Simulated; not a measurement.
**InSe: response to strain**

InSe is deformed so: equal xx and yy strain of +2 %. What stress and forces result, by LAPW, PAW and all-electron datasets made for the crystal?

Method: DFT PBEsol, scalar-relativistic.

### 1 The starting structure

It takes space group C2/m (No. 12, monoclinic). The conventional cell has a = 11.736 Å, b = 4.110 Å, c = 4.610 Å, α = 90.00°, β = 110.30°, γ = 90.00°. In (site symmetry m) has 3 Se at 2.58 to 2.78 Å and 1 In at 2.74 Å as nearest neighbours. Se (site symmetry m) is surrounded by 3 In at 2.58 to 2.78 Å.

Structure file:

```xyz
4
Lattice="5.8679 -2.0550 0.0000 5.8679 2.0550 0.0000 -1.5994 0.0000 4.3237" Properties=species:S:1:pos:R:3 pbc="T T T"
In   10.3665    0.0000    0.0216
In   -0.2301    0.0000    4.3020
Se    6.7188    0.0000    2.7758
Se    3.4176    0.0000    1.5479
```

Atoms are numbered in the order of the input: In1, In2, Se3, Se4.

### 2 The deformed structure

Space group C2/m before, C2/m after.

### 3 LAPW, all electrons

The input, input.yaml:

```yaml
crystal:
  lattice:
    - [5.9852607301, -2.0961, 0.0]
    - [5.9852607301, 2.0961, 0.0]
    - [-1.6314040101, 0.0, 4.3236564064]
  atoms:
    - { symbol: In, position: [0.884, 0.884, 0.005] }
    - { symbol: In, position: [0.116, 0.116, 0.995] }
    - { symbol: Se, position: [0.66, 0.66, 0.642] }
    - { symbol: Se, position: [0.34, 0.34, 0.358] }
kpoints:
  mp_grid: { grid: [7, 7, 6] }
  band_path:
    path:
      - [0.0, 0.0, 0.0]
      - [-0.2850271597, 0.2850271597, 0.0]
      - [-0.7149728403, -0.2850271597, 0.0]
      - [-0.5, -0.5, 0.0]
      - [0.0, 0.0, 0.0]
      - [-0.5, -0.5, 0.5]
      - [-0.7470038113, -0.2529961887, 0.5]
      - [-0.2529961887, 0.2529961887, 0.5]
      - [0.0, 0.0, 0.5]
    npoints: 5
scf:
  occupations: { method: fermi_dirac, width: 0.02 }
hamiltonian:
  xc: pbesol
  pseudopotentials: { kind: all_electron, lapw: { basis_error: 0.0005 } }
output:
  forces: true
  stress: true
  eigenvalues: true
```

Started as:

```sh
$ dft run input.yaml --threads 1 --pin off --max-ram 6144MiB --backend cpu --events-out ev --progress --plain --runs-dir out
```

The log of the run, shortened:

```text
LAPW: plane waves up to 8.889 Å⁻¹, error target 5.0e-4 eV per atom; small_component_spin mean_spin; Se in spheres of 1.259 Å, 24 of its electrons in bands, Dirac shells []; In in spheres of 1.354 Å, 21 of its electrons in bands, Dirac shells []
[...]
Pseudopotentials: kind: all_electron
Pseudopotential: In, LAPW, valence charge 21, Koelling and Harmon's equation, gaussian nucleus
Pseudopotential: Se, LAPW, valence charge 24, Koelling and Harmon's equation, gaussian nucleus
Functional definition: PBEsol
[...]
Crystal: 4 atoms, lattice volume = 108.487 Å³
Basis set: ecut = 301.05033758110204 eV, 1283 PW (Γ), FFT grids on a1−a2, a2, a3, exchange–correlation at level 2
Bands: 54, of which v1, the nominal top of the filled ones, is band 45 counted from 1 (44 counted from 0)
Symmetry: 4 space group operations
Space group: C2/m (ITA 12), of the structure as read, at distance tolerance 4.8e-5 Å
k-points: 88 of 294
[...]
SCF iter   1: F=—  HF=-452110.984990 eV  |F-HF|=—  |Δ(HF+E_count)|=         —  Δρ=2.58e-2  dr2=1.46e0  ethr=1.62e-3  ⟨swp⟩=2.0  Hψ=29933  notcnv=0
[...]
the basis was enlarged: its passes take 689.2 KiB over the memory plan, 1 of 1 planned eigensolver slots
[...]
SCF iter   9: F=-452110.493843 eV  HF=-452110.493843 eV  |F-HF|=6.11e-9  |Δ(HF+E_count)|=   2.36e-7  Δρ=3.67e-6  dr2=2.36e-8  ethr=2.52e-10  ⟨swp⟩=3.0  Hψ=14314  notcnv=0
[...]
NSCF: frozen V_eff on 41 k-points
SCF converged after 9 iterations
Free energy (F): -452110.493843 eV
[...]
E sigma→0 (E₀):  -452110.493843 eV
Fermi energy:    10.009127 eV
[...]
--- Forces (eV/Å), atoms counted from 1 ---
  atom   1  In    -0.25263075    -0.00000000     0.44817587
  atom   2  In     0.25263075     0.00000000    -0.44817587
  atom   3  Se    -0.60315965    -0.00000000     0.14620111
  atom   4  Se     0.60315965     0.00000000    -0.14620111
[...]
--- Stress (GPa, compression-positive) ---
       -1.446318      -0.000000       1.871054
       -0.000000      -3.477264       0.000000
        1.871054       0.000000      -2.169725
  P = ⅓ Tr σ = -2.3644 GPa (-23.644 kbar)
--- Band table (eV; the first three rows and the last of 88) ---
[...]
```

Wall time 3.2 min (1 thread of Arm Neoverse V1, shared host); peak memory 1.1 GiB.

Read from it: pressure -2.36 GPa; gap 0.75 eV; largest force 0.621 eV/Å.

### 4 Frozen-core PAW

The input, input.yaml:

```yaml
crystal:
  lattice:
    - [5.9852607301, -2.0961, 0.0]
    - [5.9852607301, 2.0961, 0.0]
    - [-1.6314040101, 0.0, 4.3236564064]
  atoms:
    - { symbol: In, position: [0.884, 0.884, 0.005] }
    - { symbol: In, position: [0.116, 0.116, 0.995] }
    - { symbol: Se, position: [0.66, 0.66, 0.642] }
    - { symbol: Se, position: [0.34, 0.34, 0.358] }
kpoints:
  mp_grid: { grid: [7, 7, 6] }
scf:
  occupations: { method: fermi_dirac, width: 0.02 }
hamiltonian:
  xc: pbesol
  pseudopotentials: { kind: paw }
output:
  forces: true
  stress: true
  eigenvalues: true
  efg: { contact_densities: true }
```

Started as:

```sh
$ dft run input.yaml --threads 1 --pin off --max-ram 6144MiB --backend cpu --events-out ev --progress --plain --runs-dir out
```

The log of the run, shortened:

```text
In: output.efg is read without spin–orbit coupling, which moves field gradients at and beside such atoms by some per cent and up to a factor of two; PAW files take it under magnetization.noncollinear and magnetization.spin_orbit
[...]
Pseudopotentials: kind: paw
Pseudopotential: In, paw, valence charge 13, recommended cutoff 420 eV (normal)
Pseudopotential: Se, paw, valence charge 16, recommended cutoff 420 eV (normal)
[... 1 set-up line as earlier in the session ...]
[...]
Crystal: 4 atoms, lattice volume = 108.487 Å³
Basis set: ecut = 420 eV, 2115 PW (Γ), exchange–correlation on 90×90×64 points (8 copies of the dense FFT grid, shifted against one another)
Bands: 35, of which v1, the nominal top of the filled ones, is band 29 counted from 1 (28 counted from 0)
[... 2 set-up lines as earlier in the session ...]
k-points: 88 of 294
[...]
--- Stress (GPa, compression-positive) ---
       -1.455668      -0.000000       1.872548
       -0.000000      -3.487346       0.000000
        1.872548       0.000000      -2.177650
  P = ⅓ Tr σ = -2.3736 GPa (-23.736 kbar)
--- PAW observables at the nuclei: V_zz in 10²¹ V/m², potentials from the cell's mean, atoms counted from 1 ---
  atom   1  In V_zz =   -17.370401   η = 0.0293   by run symmetry: allowed
            electrostatic potential = -7936.686474 V   contact ρ = 1131375.938803 e/Å³
  atom   2  In V_zz =   -17.370401   η = 0.0293   by run symmetry: allowed
            electrostatic potential = -7936.686474 V   contact ρ = 1131375.938803 e/Å³
  atom   3  Se V_zz =    +8.475185   η = 0.4611   by run symmetry: allowed
            electrostatic potential = -4710.802864 V   contact ρ = 262404.063415 e/Å³
  atom   4  Se V_zz =    +8.475185   η = 0.4611   by run symmetry: allowed
            electrostatic potential = -4710.802864 V   contact ρ = 262404.063415 e/Å³
--- Band table (eV; the first three rows and the last of 88) ---
[...]
```

Wall time 24 s (1 thread of Arm Neoverse V1, shared host); peak memory 0.58 GiB.

This run gives: pressure -2.37 GPa; gap on the k mesh 0.75 eV; largest force 0.621 eV/Å; Vzz In1 -17.37 (η = 0.03), Se3 8.48 (η = 0.46) (10²¹ V/m²).

### 5 Datasets made for this crystal

Changes to input.yaml since step 4:

```diff
@@ -16,3 +16,3 @@
   xc: pbesol
-  pseudopotentials: { kind: paw }
+  pseudopotentials: { kind: all_electron, datasets: crystal }
 output:
```

Started as:

```sh
$ dft run input.yaml --threads 1 --pin off --max-ram 6144MiB --backend cpu --events-out ev --progress --plain --runs-dir out
```

The log of the run:

```text
hamiltonian.pseudopotentials.datasets: crystal makes datasets for this crystal and solves the spheres of its atoms anew in each pass: cutoff 240.0 eV, the density's 960.0 eV; for an error of 0.50 meV an atom under PBE, 2.0 meV for the cell; an energy difference from a run of another recipe may be off by several times the error for the cell, under r2SCAN by more, where some 0.1 meV an atom stays at smaller errors; Se in spheres of 1.233 Å, 6 of its electrons in bands, 10 on its site; In in spheres of 1.376 Å, 13 of its electrons in bands, 8 on its site; only band paths and densities of states list, in semicore columns, the levels of the semicore shells that are solved separately: 3d of Se, 4s of In, 4p of In
In: output.efg is read without spin–orbit coupling, which moves field gradients at and beside such atoms by some per cent and up to a factor of two; PAW files take it under magnetization.noncollinear and magnetization.spin_orbit
Engine: dft
[... 1 set-up line as earlier in the session ...]
Pseudopotential: In, paw, valence charge 21, recommended cutoff 240 eV (normal), Koelling and Harmon's equation, gaussian nucleus
Pseudopotential: Se, paw, valence charge 16, recommended cutoff 240 eV (normal), Koelling and Harmon's equation, gaussian nucleus
[... 1 set-up line as earlier in the session ...]
  exchange = pbesol_x
  correlation = pbesol_c
Crystal: 4 atoms, lattice volume = 108.487 Å³
Basis set: ecut = 240 eV, 899 PW (Γ), exchange–correlation on 72×72×48 points (8 copies of the dense FFT grid, shifted against one another)
Bands: 23, of which v1, the nominal top of the filled ones, is band 19 counted from 1 (18 counted from 0)
[... 2 set-up lines as earlier in the session ...]
k-points: 88 of 294
Non-local potential: In, projectors of the file, l = 0: 1, l = 1: 1, l = 2: 2
Non-local potential: Se, projectors of the file, l = 0: 1, l = 1: 1
PAW form: soft (Blöchl's): semilocal exchange-correlation on the pseudo side does not see the compensation charge
PAW one-centre angular grid: In, 590 points (default); XC on its mesh's 1869 points in the sphere
PAW one-centre angular grid: Se, 110 points (default); XC on its mesh's 1867 points in the sphere
Initial density: superposition of atomic densities (neutral atoms: chi_scale 0, normalization atom)
Initial wavefunctions: pseudopotential atomic-orbital guess
Functional: x = pbesol(κ = 0.804, μ = 0.12345679012345678), c = pbesol(β = 0.046)
iter 1 solved again at ethr=4.55e-3 eV; its pass at ethr=1.00e-1 eV (dr2=1.73e0 eV) is discarded
SCF iter   1: F=—  HF=-452110.950228 eV  |F-HF|=—  |Δ(HF+E_count)|=         —  Δρ=2.79e-2  dr2=1.66e0  ethr=4.55e-3  ⟨swp⟩=3.3  Hψ=9987  notcnv=0
preconditioner: auto → Resta (q_TF=auto, 2.291 Å⁻¹)  ε∞=4.1  [insulator: Δε(μ)=1.015 eV  Ē_g=12.529 eV  σ=0.020 eV  W_gap=1.00  n_scr=24 (ndim 8)  ℏωp=22.0 eV  f_vac=0.000  D(μ)=0.00/eV (n_scr^D=0)  ε∞_Penn≈4.1]
SCF iter   2: F=—  HF=-452110.552133 eV  |F-HF|=—  |Δ(HF+E_count)|=   3.98e-1  Δρ=1.36e-2  dr2=2.68e-1  ethr=4.37e-3  ⟨swp⟩=3.1  Hψ=4516  notcnv=0  defer=1
iter 3 solved again at ethr=5.39e-5 eV; its pass at ethr=7.04e-4 eV (dr2=2.05e-2 eV) is discarded
SCF iter   3: F=—  HF=-452110.493378 eV  |F-HF|=—  |Δ(HF+E_count)|=   5.88e-2  Δρ=4.50e-3  dr2=2.07e-2  ethr=5.39e-5  ⟨swp⟩=2.7  Hψ=9416  notcnv=0  defer=11
SCF iter   4: F=—  HF=-452110.491399 eV  |F-HF|=—  |Δ(HF+E_count)|=   1.98e-3  Δρ=1.14e-3  dr2=1.12e-3  ethr=5.39e-5  ⟨swp⟩=3.3  Hψ=5091  notcnv=0  defer=11
SCF iter   5: F=—  HF=-452110.494391 eV  |F-HF|=—  |Δ(HF+E_count)|=   2.99e-3  Δρ=3.83e-4  dr2=1.33e-4  ethr=2.94e-6  ⟨swp⟩=3.1  Hψ=5180  notcnv=0  defer=4
SCF iter   6: F=—  HF=-452110.494486 eV  |F-HF|=—  |Δ(HF+E_count)|=   9.53e-5  Δρ=1.74e-4  dr2=3.00e-5  ethr=3.50e-7  ⟨swp⟩=2.3  Hψ=4466  notcnv=0  defer=1
SCF iter   7: F=—  HF=-452110.494504 eV  |F-HF|=—  |Δ(HF+E_count)|=   1.75e-5  Δρ=2.37e-5  dr2=9.65e-7  ethr=7.90e-8  ⟨swp⟩=3.0  Hψ=4259  notcnv=0  defer=1
SCF iter   8: F=—  HF=-452110.494504 eV  |F-HF|=—  |Δ(HF+E_count)|=   7.09e-7  Δρ=8.78e-6  dr2=1.10e-7  ethr=2.54e-9  ⟨swp⟩=3.0  Hψ=5354  notcnv=0  defer=1
SCF iter   9: F=-452110.494505 eV  HF=-452110.494505 eV  |F-HF|=1.43e-8  |Δ(HF+E_count)|=   6.54e-8  Δρ=3.70e-6  dr2=1.57e-8  ethr=2.89e-10  ⟨swp⟩=3.0  Hψ=4271  notcnv=0  defer=1
SCF 1 converged in 9 iterations: F = -452110.494504 eV  dr2 = 1.57e-8
  Residual-converged pass: ⟨swp⟩=3.1  Hψ=4918  notcnv=0  max |occ|·‖R‖ = 6.4e-6 eV (tolerance 6.7e-6 eV)  dr2=1.59e-8  dr2_onsite=1.14e-8  max |Δocc| = 5.8e-14
SCF converged after 9 iterations
Free energy (F): -452110.494504 eV
Harris-Foulkes:  -452110.494504 eV  (|F-HF|=1.43e-8)
Internal energy: -452110.494504 eV  (E = F + TS)
E sigma→0 (E₀):  -452110.494504 eV
Past the cutoff: the bands carry plane waves up to 1.75 times it, of which those up to 1.5 times it add -0.000308 eV an atom, each by itself; the spheres take 0.000471 eV an atom off the energy for waves past 1.75 times it
By the cutoff:   a pressure is off by up to 0.008 GPa (1.2 times the spheres' own share and the shells' term, over an atom's volume, and 0.004 GPa: a bound that held against runs at twice the plane waves)
Past the cutoffs: a stress includes 0.0026 GPa for waves and charges beyond them, in addition to the slope of what the spheres take
In the spheres:  the bands' charges fall short by 3.5e-7 e at most (sound up to 1e-3), those of shells solved beside the bands by 4.3e-8 e (sound up to 5e-4)
Fermi energy:    10.009150 eV
--- Per-component energies (eV) ---
  The terms above E_closure are by the made datasets' own strengths, without shells solved beside the bands.
--- Forces (eV/Å), atoms counted from 1 ---
  atom   1  In    -0.25253486    -0.00000000     0.44816050
  atom   2  In     0.25253486     0.00000000    -0.44816050
  atom   3  Se    -0.60318992    -0.00000000     0.14608184
  atom   4  Se     0.60318992     0.00000000    -0.14608184
  max |Σ_I F_I| component: 8.33e-17 eV/Å
--- Stress (GPa, compression-positive) ---
       -1.446989      -0.000000       1.871313
       -0.000000      -3.478752       0.000000
        1.871313       0.000000      -2.171170
  P = ⅓ Tr σ = -2.3656 GPa (-23.656 kbar)
  It holds what live shells' own plane waves past their cutoff add
--- PAW observables at the nuclei: V_zz in 10²¹ V/m², potentials from the cell's mean, atoms counted from 1 ---
  atom   1  In V_zz =   -17.349122   η = 0.0282   by run symmetry: allowed
            electrostatic potential = -7934.726045 V   contact ρ = 1131306.024305 e/Å³
  atom   2  In V_zz =   -17.349122   η = 0.0282   by run symmetry: allowed
            electrostatic potential = -7934.726045 V   contact ρ = 1131306.024305 e/Å³
  atom   3  Se V_zz =    +8.551305   η = 0.4629   by run symmetry: allowed
            electrostatic potential = -4709.161886 V   contact ρ = 262472.036272 e/Å³
  atom   4  Se V_zz =    +8.551305   η = 0.4629   by run symmetry: allowed
            electrostatic potential = -4709.161886 V   contact ρ = 262472.036272 e/Å³
--- Band table (eV; the first three rows and the last of 88) ---
  k-point 0: bands = ["-4.8902", "-4.8557", "-4.5891", "-4.5716", "-4.5354", "-4.5330", "-4.5129", "-4.4436", "-4.4296", "-4.2962", "-3.5896", "-1.7656", "5.0716", "5.6871", "5.7378", "7.0244", "7.4213", "8.0514", "8.5287", "12.1975"]
  k-point 1: bands = ["-4.8921", "-4.8568", "-4.5900", "-4.5660", "-4.5363", "-4.5351", "-4.5140", "-4.4391", "-4.4291", "-4.2962", "-3.4662", "-1.8801", "4.5150", "5.3532", "5.9938", "7.4885", "7.5323", "8.5933", "8.6757", "11.9022"]
  k-point 2: bands = ["-4.8939", "-4.8598", "-4.5919", "-4.5571", "-4.5421", "-4.5325", "-4.5170", "-4.4315", "-4.4283", "-4.2951", "-3.1298", "-2.1980", "3.8096", "4.7851", "6.7598", "7.8313", "8.2722", "8.6395", "9.2444", "11.0604"]
  k-point 87: bands = ["-4.9369", "-4.7037", "-4.6886", "-4.6404", "-4.5833", "-4.5132", "-4.5087", "-4.4767", "-4.3678", "-4.2771", "-2.8425", "-2.2249", "3.5672", "4.4895", "6.7663", "7.1956", "8.3440", "8.4385", "9.3854", "11.2674"]
```

Wall time 30 s (1 thread of Arm Neoverse V1, shared host); peak memory 0.8 GiB.

In short: pressure -2.37 GPa; gap on the k mesh 0.75 eV; largest force 0.621 eV/Å; Vzz In1 -17.35 (η = 0.03), Se3 8.55 (η = 0.46) (10²¹ V/m²).

### 6 Stress and forces compared

Stress (GPa, compression positive):

| method | xx | yy | zz | yz | xz | xy |
| --- | --- | --- | --- | --- | --- | --- |
| LAPW | -1.45 | -3.48 | -2.17 | 0.00 | 1.87 | 0.00 |
| PAW | -1.46 | -3.49 | -2.18 | 0.00 | 1.87 | 0.00 |
| crystal datasets | -1.45 | -3.48 | -2.17 | 0.00 | 1.87 | 0.00 |

Forces (eV/Å):

| atom | LAPW x | LAPW y | LAPW z | PAW x | PAW y | PAW z | crystal datasets x | crystal datasets y | crystal datasets z |
| --- | --- | --- | --- | --- | --- | --- | --- | --- | --- |
| In1 | -0.253 | 0.000 | 0.448 | -0.253 | 0.000 | 0.449 | -0.253 | 0.000 | 0.448 |
| In2 | 0.253 | 0.000 | -0.448 | 0.253 | 0.000 | -0.449 | 0.253 | 0.000 | -0.448 |
| Se3 | -0.603 | 0.000 | 0.146 | -0.603 | 0.000 | 0.147 | -0.603 | 0.000 | 0.146 |
| Se4 | 0.603 | 0.000 | -0.146 | 0.603 | 0.000 | -0.147 | 0.603 | 0.000 | -0.146 |

| method | pressure (GPa) | gap on the k mesh (eV) | largest force (eV/Å) | Vzz In1 (10²¹ V/m²) | Vzz Se3 (10²¹ V/m²) | SCF cycles, all passes |
| --- | --- | --- | --- | --- | --- | --- |
| LAPW | -2.36 | 0.75 | 0.621 | – | – | 9 |
| PAW | -2.37 | 0.75 | 0.621 | -17.37 | 8.48 | 7 |
| crystal datasets | -2.37 | 0.75 | 0.621 | -17.35 | 8.55 | 9 |

### 7 Results

| quantity | value |
| --- | --- |
| pressure | LAPW -2.36, PAW -2.37, crystal datasets -2.37 GPa |
| largest shear or deviatoric stress (LAPW) | 1.87 GPa |

**Reading.** The largest part of the stress beyond the pressure is 1.87 GPa in size, in the xz component; the atoms are carried along and not relaxed. No run of the undeformed cell stands beside it, so the pressure holds what the given cell had before the change. PAW: stress within 0.01 GPa of LAPW, forces within 1 meV/Å. Crystal datasets: stress within 0.01 GPa of LAPW, forces within 1 meV/Å.
